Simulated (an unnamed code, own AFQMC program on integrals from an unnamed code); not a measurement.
# WB+ (singlet): quantum Monte Carlo beside coupled cluster, def2-SVP

How near does AFQMC come to the top of the ladder for WB+ (singlet)?

Method: def2-SVP, frozen cores; program: unnamed code, Gaussian basis, and an in-house AFQMC program on its integrals; all values are calculated.

The runs, in order: PBE (unrestricted); r2SCAN (unrestricted); PBE0 (unrestricted); B3LYP (unrestricted); wB97M-V (unrestricted); B2PLYP (unrestricted); CCSD(T) on RHF; CCSDT(Q) on RHF; CCSD(T) on RHF; CCSD(T) on RHF; Phaseless AFQMC, single-determinant trial on RHF; UHF; CCSD(T) on UHF; CCSDT(Q) on UHF; Phaseless AFQMC, CISD trial on UHF; Phaseless AFQMC, single-determinant trial on UHF.

6 further runs of the same task are left out: 6 that didn't finish.

## 1. The geometry

The geometry is a PBE0/def2-TZVP stationary point (not a proven minimum). No spin-orbit coupling is included. Elements past krypton take def2 core potentials.

2 atoms, charge 1, spin multiplicity 1.

Atoms are counted from 1 here; the program's logs count them from 0.

Bond lengths: W1–B2 1.756 Å.

## 2. PBE (unrestricted)

Input file in.yaml:

```yaml
crystal:
  periodic: [false, false, false]
  atoms:
    - {symbol: W, position_ang: [0.000000, 0.000000, 0.000000]}
    - {symbol: B, position_ang: [0.000000, 0.000000, 1.756200]}
basis:
  gaussian: {orbitals: def2-SVP}
total_charge: 1
magnetization: {spin_polarized: true, initial_magnetization: 0}
hamiltonian: {xc: {name: PBE}}
output: {orbitals: {seedname: orbitals}}
```

Launch:

```sh
dft run in.yaml --threads 1 --pin off --events-out ev --progress --plain --max-ram 1843MiB
```

Standard output:

```text
Functional definition: PBE
  name "PBE"
  cite "Perdew, Burke & Ernzerhof, Phys. Rev. Lett. 77, 3865 (1996) doi:10.1103/PhysRevLett.77.3865"
  parent pbe
  parameter kappa = 0.804
  parameter beta = 0.06672455060314922
  exchange = pbe_x(kappa = kappa, mu = beta*pi^2/3)
  correlation = pbe_c(beta = beta)
461 factors; their error is unknown
mean field evaluation 1: about -2475.7629 eV, gradient 4.1e1 eV
mean field evaluation 2: about -2409.1774 eV, gradient 8.6e1 eV
mean field evaluation 4: about -2477.9547 eV, gradient 3.0e1 eV
mean field evaluation 8: about -2485.0006 eV, gradient 4.6e0 eV
mean field evaluation 16: about -2485.2514 eV, gradient 3.4e-3 eV
mean field evaluation 32: about -2485.7872 eV, gradient 1.9e-5 eV
mean field evaluation 64: about -2483.1246 eV, gradient 1.4e1 eV
mean field evaluation 96: about -2485.2575 eV, gradient 5.9e0 eV
mean field evaluation 128: about -2484.9909 eV, gradient 5.3e0 eV
mean field evaluation 160: about -2485.7632 eV, gradient 1.3e0 eV
mean field -2485.78716788 eV, -91.3509934924 hartree, gradient 9.7e-6 eV, S^2 0.908181; 9 other end points of the search recorded, 0 dependent functions left out
reference -2485.78720454 eV, -91.3509948398 hartree; 9, 9 occupied and 37, 37 virtual orbitals, 461 factors
Total energy: -2485.78720454 eV, -91.3509948398 hartree
```

Wall time 20 s (1 thread of Arm Neoverse V1, shared host).

From the report: ⟨S²⟩ of the determinant 0.908 (pure singlet: 0.00). The determinant is far from a pure spin state, so its energy mixes those of several spin states (harmless only where they are near-degenerate, as at dissociation).

## 3. r2SCAN (unrestricted)

in.yaml: that of step 2 with these lines changed.

```diff
@@ -9,3 +9,2 @@
 magnetization: {spin_polarized: true, initial_magnetization: 0}
-hamiltonian: {xc: {name: PBE}}
-output: {orbitals: {seedname: orbitals}}
+hamiltonian: {xc: {name: r2SCAN}}
```

Same command.

Standard output (excerpt; [...] marks lines left out):

```text
Functional definition: r2SCAN
  name "r2SCAN"
  cite "Furness, Kaplan, Ning, Perdew & Sun, J. Phys. Chem. Lett. 11, 8208 (2020) doi:10.1021/acs.jpclett.0c02405"
  cite "Furness, Kaplan, Ning, Perdew & Sun, J. Phys. Chem. Lett. 11, 9248 (2020) doi:10.1021/acs.jpclett.0c03077"
  parent r2scan
[...]
461 factors; their error is unknown
[...]
mean field -2486.06879550 eV, -91.3613431167 hartree, gradient 2.8e-6 eV, S^2 1.274862; 21 other end points of the search recorded, 0 dependent functions left out
reference -2486.06881058 eV, -91.3613436708 hartree; 9, 9 occupied and 37, 37 virtual orbitals, 461 factors
Total energy: -2486.06881058 eV, -91.3613436708 hartree
```

It took 60 s on 1 thread of Arm Neoverse V1, shared host.

From the report: ⟨S²⟩ of the determinant 1.275 (pure singlet: 0.00). The determinant is far from a pure spin state, so its energy mixes those of several spin states (harmless only where they are near-degenerate, as at dissociation).

## 4. PBE0 (unrestricted)

in.yaml: that of step 3 with these lines changed.

```diff
@@ -9,2 +9,3 @@
 magnetization: {spin_polarized: true, initial_magnetization: 0}
-hamiltonian: {xc: {name: r2SCAN}}
+hamiltonian: {xc: {name: PBE0}}
+output: {orbitals: {seedname: orbitals}}
```

The command is unchanged.

Standard output:

```text
Functional definition: PBE0
  name "PBE0"
  cite "Adamo & Barone, J. Chem. Phys. 110, 6158 (1999) doi:10.1063/1.478522"
  cite "Perdew, Burke & Ernzerhof, Phys. Rev. Lett. 77, 3865 (1996) doi:10.1103/PhysRevLett.77.3865"
  parent pbe
  parameter a = 0.25
  parameter kappa = 0.804
  parameter beta = 0.06672455060314922
  exchange = (1 - a)*pbe_x(kappa = kappa, mu = beta*pi^2/3) + a*exact_x
  correlation = pbe_c(beta = beta)
501 factors; their error is unknown
mean field evaluation 1: about -2477.2724 eV, gradient 3.4e1 eV
mean field evaluation 2: about -2459.8597 eV, gradient 6.3e1 eV
mean field evaluation 4: about -2483.6327 eV, gradient 4.4e0 eV
mean field evaluation 8: about -2483.7559 eV, gradient 1.3e-1 eV
mean field evaluation 16: about -2483.8009 eV, gradient 4.2e-5 eV
mean field evaluation 32: about -2484.4280 eV, gradient 2.2e-5 eV
mean field -2484.42801402 eV, -91.3010455095 hartree, gradient 3.3e-6 eV, S^2 0.935009; 7 other end points of the search recorded, 0 dependent functions left out
reference -2484.42804231 eV, -91.3010465491 hartree; 9, 9 occupied and 37, 37 virtual orbitals, 501 factors
Total energy: -2484.42804231 eV, -91.3010465491 hartree
```

Wall time 7 s (1 thread of Arm Neoverse V1, shared host).

From the report: ⟨S²⟩ of the determinant 0.935 (pure singlet: 0.00). The determinant is far from a pure spin state, so its energy mixes those of several spin states (harmless only where they are near-degenerate, as at dissociation).

## 5. B3LYP (unrestricted)

in.yaml: that of step 4 with these lines changed.

```diff
@@ -9,3 +9,2 @@
 magnetization: {spin_polarized: true, initial_magnetization: 0}
-hamiltonian: {xc: {name: PBE0}}
-output: {orbitals: {seedname: orbitals}}
+hamiltonian: {xc: {name: B3LYP}}
```

Launched as before.

Standard output (excerpt; [...] marks lines left out):

```text
Functional definition: B3LYP
  name "B3LYP"
  cite "Stephens, Devlin, Chabalowski & Frisch, J. Phys. Chem. 98, 11623 (1994) doi:10.1021/j100096a001"
  cite "Becke, Phys. Rev. A 38, 3098 (1988) doi:10.1103/PhysRevA.38.3098"
  cite "Lee, Yang & Parr, Phys. Rev. B 37, 785 (1988) doi:10.1103/PhysRevB.37.785"
  cite "Vosko, Wilk & Nusair, Can. J. Phys. 58, 1200 (1980) doi:10.1139/p80-159"
[...]
501 factors; their error is unknown
[...]
mean field -2486.50228391 eV, -91.3772735221 hartree, gradient 3.4e-6 eV, S^2 0.908144; 8 other end points of the search recorded, 0 dependent functions left out
reference -2486.50247506 eV, -91.3772805467 hartree; 9, 9 occupied and 37, 37 virtual orbitals, 501 factors
Total energy: -2486.50247506 eV, -91.3772805467 hartree
```

Run time: 8 s. Hardware: 1 thread of Arm Neoverse V1, shared host.

From the report: ⟨S²⟩ of the determinant 0.908 (pure singlet: 0.00). The determinant is far from a pure spin state, so its energy mixes those of several spin states (harmless only where they are near-degenerate, as at dissociation).

## 6. wB97M-V (unrestricted)

in.yaml: that of step 5 with these lines changed.

```diff
@@ -9,2 +9,3 @@
 magnetization: {spin_polarized: true, initial_magnetization: 0}
-hamiltonian: {xc: {name: B3LYP}}
+hamiltonian: {xc: {name: wB97M-V}}
+output: {orbitals: {seedname: orbitals}}
```

The command is unchanged.

Standard output (excerpt; [...] marks lines left out):

```text
Functional definition: wB97M-V
  name "wB97M-V"
  cite "Mardirossian & Head-Gordon, J. Chem. Phys. 144, 214110 (2016) doi:10.1063/1.4952647"
  cite "Becke, J. Chem. Phys. 107, 8554 (1997) doi:10.1063/1.475007"
  cite "Vydrov & Van Voorhis, J. Chem. Phys. 133, 244103 (2010) doi:10.1063/1.3521275"
  # Of w^i u^j: cxij and so on, Table III.
[...]
  gx(w, u) = 1 - cx + cx01*u + cx10*w
  gss(w, u) = css00 + css04*u^4 + css10*w + css20*w^2 + css43*w^4*u^3
  gos(w, u) = cos00 + cos10*w + (cos20 + cos21*u)*w^2 + (cos60 + cos61*u)*w^6
[...]
      + integral(e_c_pw_mod_opposite_spin*gos(b97_w_opposite, b97_u_opposite)) + vv10(b, c)
476 factors; their error is unknown
121 factors; integrals over basis functions are off by at most 8.0e-4 eV
[...]
mean field -2482.95751599 eV, -91.2470057036 hartree, gradient 2.2e-5 eV, S^2 0.826078; 9 other end points of the search recorded, 0 dependent functions left out
reference -2482.95756322 eV, -91.2470074394 hartree; 9, 9 occupied and 37, 37 virtual orbitals, 476 factors
Total energy: -2482.95756322 eV, -91.2470074394 hartree
```

It took 38 s on 1 thread of Arm Neoverse V1, shared host.

From the report: ⟨S²⟩ of the determinant 0.826 (pure singlet: 0.00). The determinant is far from a pure spin state, so its energy mixes those of several spin states (harmless only where they are near-degenerate, as at dissociation).

## 7. B2PLYP (unrestricted)

in.yaml: that of step 6 with these lines changed.

```diff
@@ -9,3 +9,3 @@
 magnetization: {spin_polarized: true, initial_magnetization: 0}
-hamiltonian: {xc: {name: wB97M-V}}
-output: {orbitals: {seedname: orbitals}}
+hamiltonian: {xc: {name: B2PLYP}}
+correlation: {electrons: outside_noble_gas}
```

The command is unchanged.

Standard output (excerpt; [...] marks lines left out):

```text
Functional definition: B2PLYP
  name "B2PLYP"
  cite "Grimme, J. Chem. Phys. 124, 034108 (2006) doi:10.1063/1.2148954"
  cite "Becke, Phys. Rev. A 38, 3098 (1988) doi:10.1103/PhysRevA.38.3098"
  cite "Lee, Yang & Parr, Phys. Rev. B 37, 785 (1988) doi:10.1103/PhysRevB.37.785"
[...]
463 factors; integrals over basis functions are off by at most 6.1e-4 eV
[...]
mean field -2477.60565517 eV, -91.0503284462 hartree, gradient 1.3e-6 eV, S^2 0.950805; 11 other end points of the search recorded, 0 dependent functions left out
5 core orbitals not correlated: weight in the atoms' cores, before any rotation towards them, 0.998 or more for the frozen orbitals, at most 0.001 for the correlated occupied ones
reference -2477.60577626 eV, -91.0503328960 hartree; 4, 4 occupied and 37, 37 virtual orbitals, 463 factors
second order -7.69054278 eV of doubles, -0.00000000 eV of singles
Total energy: -2479.68222281 eV, -91.1266408992 hartree
```

Wall time 17 s (1 thread of Arm Neoverse V1, shared host).

From the report: ⟨S²⟩ of the determinant 0.951 (pure singlet: 0.00). The determinant is far from a pure spin state, so its energy mixes those of several spin states (harmless only where they are near-degenerate, as at dissociation).

## 8. CCSD(T) on RHF

Input file in.yaml:

```yaml
crystal:
  periodic: [false, false, false]
  atoms:
    - {symbol: W, position_ang: [0.000000, 0.000000, 0.000000]}
    - {symbol: B, position_ang: [0.000000, 0.000000, 1.756200]}
basis:
  gaussian: {orbitals: def2-SVP}
total_charge: 1
magnetization: {spin_polarized: false}
correlation: {method: ccsd_t, electrons: outside_noble_gas, hamiltonian_folder: ham}
```

Same command.

Standard output (excerpt; [...] marks lines left out):

```text
Functional definition: HF
  name "HF"
  cite "Fock, Z. Phys. 61, 126 (1930) doi:10.1007/BF01340294"
  parent pbe
[...]
463 factors; integrals over basis functions are off by at most 6.1e-4 eV
[...]
mean field -2462.55635990 eV, -90.4972770455 hartree, gradient 2.9e-6 eV, S^2 0.000000; 8 other end points of the search recorded, 0 dependent functions left out; unrestricted orbitals would lower it
determinant -2462.55635990 eV, -90.4972770455 hartree, with singles and doubles -2468.72439847 eV, -90.7239482822 hartree
determinant -2461.90482745 eV, -90.4733336698 hartree, with singles and doubles -2467.81183705 eV, -90.6904122685 hartree
determinant -2460.49927332 eV, -90.4216805083 hartree, with singles and doubles -2466.01365975 eV, -90.6243304717 hartree
determinant -2460.47385686 eV, -90.4207464706 hartree, with singles and doubles -2466.12700323 eV, -90.6284957679 hartree
5 core orbitals not correlated: weight in the atoms' cores, before any rotation towards them, 0.997 or more for the frozen orbitals, at most 0.002 for the correlated occupied ones
reference -2462.55635990 eV, -90.4972770455 hartree; 4, 4 occupied and 37, 37 virtual orbitals, 463 factors
second order -6.07576894 eV of doubles, -0.00000000 eV of singles
cycle   1  -6.12332631 eV  change   -5.2e-2 eV  update   2.7e-2
[...]
cycle  19  -6.15611607 eV  change    3.7e-6 eV  update   2.3e-6
perturbative correction -0.59320770 eV, -0.0217999808 hartree
WARN: the results are in doubt because among natural orbitals full CI differs from the method by -0.121 eV
Total energy: -2469.30568367 eV, -90.7453101192 hartree
In doubt: among natural orbitals full CI differs from the method by -0.121 eV
```

Wall time 1.8 s (1 thread of Arm Neoverse V1, shared host).

From the report: correlation -6.7493 eV; T1 0.042; largest double amplitude 0.17. The program marks this result as in doubt; its last lines say why.

This run also writes the integrals to the folder ham.

## 9. CCSDT(Q) on RHF

in.yaml: that of step 8 with these lines changed.

```diff
@@ -9,2 +9,2 @@
 magnetization: {spin_polarized: false}
-correlation: {method: ccsd_t, electrons: outside_noble_gas, hamiltonian_folder: ham}
+correlation: {method: ccsdt_q, electrons: outside_noble_gas}
```

Same command.

Standard output (excerpt; [...] marks lines left out):

```text
Functional definition: HF
  name "HF"
  cite "Fock, Z. Phys. 61, 126 (1930) doi:10.1007/BF01340294"
  parent pbe
[...]
833 factors; integrals over basis functions are off by at most 1.4e-7 eV
[...]
a density is far from that of the atoms, so the factors are made again for it
874 factors; integrals over basis functions are off by at most 1.7e-7 eV
[...]
mean field -2462.55639029 eV, -90.4972781626 hartree, gradient 2.5e-6 eV, S^2 0.000000; 9 other end points of the search recorded, 0 dependent functions left out; unrestricted orbitals would lower it
[...]
determinant -2462.55639029 eV, -90.4972781626 hartree, with singles and doubles -2468.72443003 eV, -90.7239494420 hartree
determinant -2461.90484826 eV, -90.4733344345 hartree, with singles and doubles -2467.81186188 eV, -90.6904131812 hartree
determinant -2460.49929476 eV, -90.4216812962 hartree, with singles and doubles -2466.01368899 eV, -90.6243315462 hartree
determinant -2460.47387913 eV, -90.4207472889 hartree, with singles and doubles -2466.12703471 eV, -90.6284969246 hartree
unrestricted determinant -2463.86811427 eV, -90.5454831297 hartree, S^2 2.1900
5 core orbitals not correlated: weight in the atoms' cores, before any rotation towards them, 0.997 or more for the frozen orbitals, at most 0.002 for the correlated occupied ones
reference -2462.55639029 eV, -90.4972781626 hartree; 4, 4 occupied and 37, 37 virtual orbitals, 874 factors
second order -6.07578955 eV of doubles, -0.00000000 eV of singles
cycle   1  -5.50045137 eV  change    5.8e-1 eV  update   1.8e-1
[...]
cycle  27  -6.82221044 eV  change   -8.0e-7 eV  update   6.6e-7
perturbative correction -0.10186386 eV, -0.0037434279 hartree
Total energy: -2469.48046459 eV, -90.7517331998 hartree
```

Wall time 14 s (1 thread of Arm Neoverse V1, shared host).

From the report: correlation -6.9241 eV; T1 0.038; largest double amplitude 0.28.

## 10. CCSD(T) on RHF

Input file in.yaml:

```yaml
crystal:
  periodic: [false, false, false]
  atoms:
    - {symbol: W, position_ang: [0.000000, 0.000000, 0.000000]}
    - {symbol: B, position_ang: [0.000000, 0.000000, 1.756200]}
basis:
  gaussian: {orbitals: def2-TZVPP}
total_charge: 1
magnetization: {spin_polarized: false}
correlation: {method: ccsd_t, electrons: outside_noble_gas}
```

Launched as before.

Standard output (excerpt; [...] marks lines left out):

```text
Functional definition: HF
  name "HF"
  cite "Fock, Z. Phys. 61, 126 (1930) doi:10.1007/BF01340294"
  parent pbe
[...]
565 factors; integrals over basis functions are off by at most 1.0e-3 eV
[...]
mean field -2463.74141182 eV, -90.5408269005 hartree, gradient 2.5e-6 eV, S^2 0.000000; 14 other end points of the search recorded, 0 dependent functions left out; unrestricted orbitals would lower it
[...]
determinant -2463.74141182 eV, -90.5408269005 hartree, with singles and doubles -2470.91169452 eV, -90.8043299296 hartree
determinant -2463.09874415 eV, -90.5172092992 hartree, with singles and doubles -2469.99296573 eV, -90.7705672692 hartree
determinant -2463.09818924 eV, -90.5171889065 hartree, with singles and doubles -2469.98722475 eV, -90.7703562922 hartree
determinant -2463.09609653 eV, -90.5171120010 hartree, with singles and doubles -2470.05890752 eV, -90.7729905854 hartree
[...]
determinant -2461.71731648 eV, -90.4664427687 hartree, with singles and doubles -2468.37106984 eV, -90.7109636946 hartree
determinant -2460.78595518 eV, -90.4322158721 hartree, with singles and doubles -2467.67174112 eV, -90.6852638382 hartree
unrestricted determinant -2465.11868488 eV, -90.5914407518 hartree, S^2 2.2233
5 core orbitals not correlated: weight in the atoms' cores, before any rotation towards them, 0.997 or more for the frozen orbitals, at most 0.002 for the correlated occupied ones
reference -2463.74141182 eV, -90.5408269005 hartree; 4, 4 occupied and 78, 78 virtual orbitals, 565 factors
second order -7.24271201 eV of doubles, -0.00000000 eV of singles
cycle   1  -7.01199691 eV  change   -2.2e-1 eV  update   3.3e-2
[...]
cycle  16  -7.06524388 eV  change    3.7e-6 eV  update   7.6e-6
perturbative correction -0.73373710 eV, -0.0269643411 hartree
WARN: the results are in doubt because among natural orbitals full CI differs from the method by -0.114 eV
Total energy: -2471.54039280 eV, -90.8274341651 hartree
In doubt: among natural orbitals full CI differs from the method by -0.114 eV
```

Run time: 24 s. Hardware: 1 thread of Arm Neoverse V1, shared host.

From the report: correlation -7.7990 eV; T1 0.038; largest double amplitude 0.14. Mind the lines of doubt at the end of the log.

## 11. CCSD(T) on RHF

in.yaml: that of step 10 with these lines changed.

```diff
@@ -6,3 +6,3 @@
 basis:
-  gaussian: {orbitals: def2-TZVPP}
+  gaussian: {orbitals: "def2-QZVPP.json"}
 total_charge: 1
```

The command is unchanged.

Standard output (excerpt; [...] marks lines left out):

```text
Functional definition: HF
  name "HF"
  cite "Fock, Z. Phys. 61, 126 (1930) doi:10.1007/BF01340294"
  parent pbe
[...]
857 factors; integrals over basis functions are off by at most 7.4e-4 eV
[...]
mean field -2463.80604479 eV, -90.5432021183 hartree, gradient 2.4e-6 eV, S^2 0.000000; 14 other end points of the search recorded, 0 dependent functions left out; unrestricted orbitals would lower it
[...]
determinant -2463.80604479 eV, -90.5432021183 hartree, with singles and doubles -2471.30125986 eV, -90.8186461915 hartree
determinant -2463.15667382 eV, -90.5193381755 hartree, with singles and doubles -2470.37433196 eV, -90.7845822195 hartree
determinant -2463.15563784 eV, -90.5193001036 hartree, with singles and doubles -2470.34969677 eV, -90.7836768932 hartree
determinant -2463.15557985 eV, -90.5192979728 hartree, with singles and doubles -2470.42019909 eV, -90.7862678056 hartree
[...]
determinant -2461.77402349 eV, -90.4685267128 hartree, with singles and doubles -2468.73165006 eV, -90.7242147731 hartree
determinant -2460.85542927 eV, -90.4347689981 hartree, with singles and doubles -2468.06333375 eV, -90.6996546018 hartree
unrestricted determinant -2465.18545822 eV, -90.5938946268 hartree, S^2 2.2265
5 core orbitals not correlated: weight in the atoms' cores, before any rotation towards them, 0.997 or more for the frozen orbitals, at most 0.002 for the correlated occupied ones
reference -2463.80604479 eV, -90.5432021183 hartree; 4, 4 occupied and 129, 129 virtual orbitals, 857 factors
second order -7.58116018 eV of doubles, -0.00000000 eV of singles
cycle   1  -7.22847456 eV  change   -3.5e-1 eV  update   3.6e-2
[...]
cycle  16  -7.30186814 eV  change   -2.7e-6 eV  update   8.0e-6
perturbative correction -0.77053193 eV, -0.0283165262 hartree
WARN: the results are in doubt because among natural orbitals full CI differs from the method by -0.112 eV
Total energy: -2471.87844486 eV, -90.8398573491 hartree
In doubt: among natural orbitals full CI differs from the method by -0.112 eV
```

It took 76 s on 1 thread of Arm Neoverse V1, shared host; peak memory 0.56 GiB.

From the report: correlation -8.0724 eV; T1 0.038; largest double amplitude 0.14. Mind the lines of doubt at the end of the log.

(Continued in part 2 of 2.)
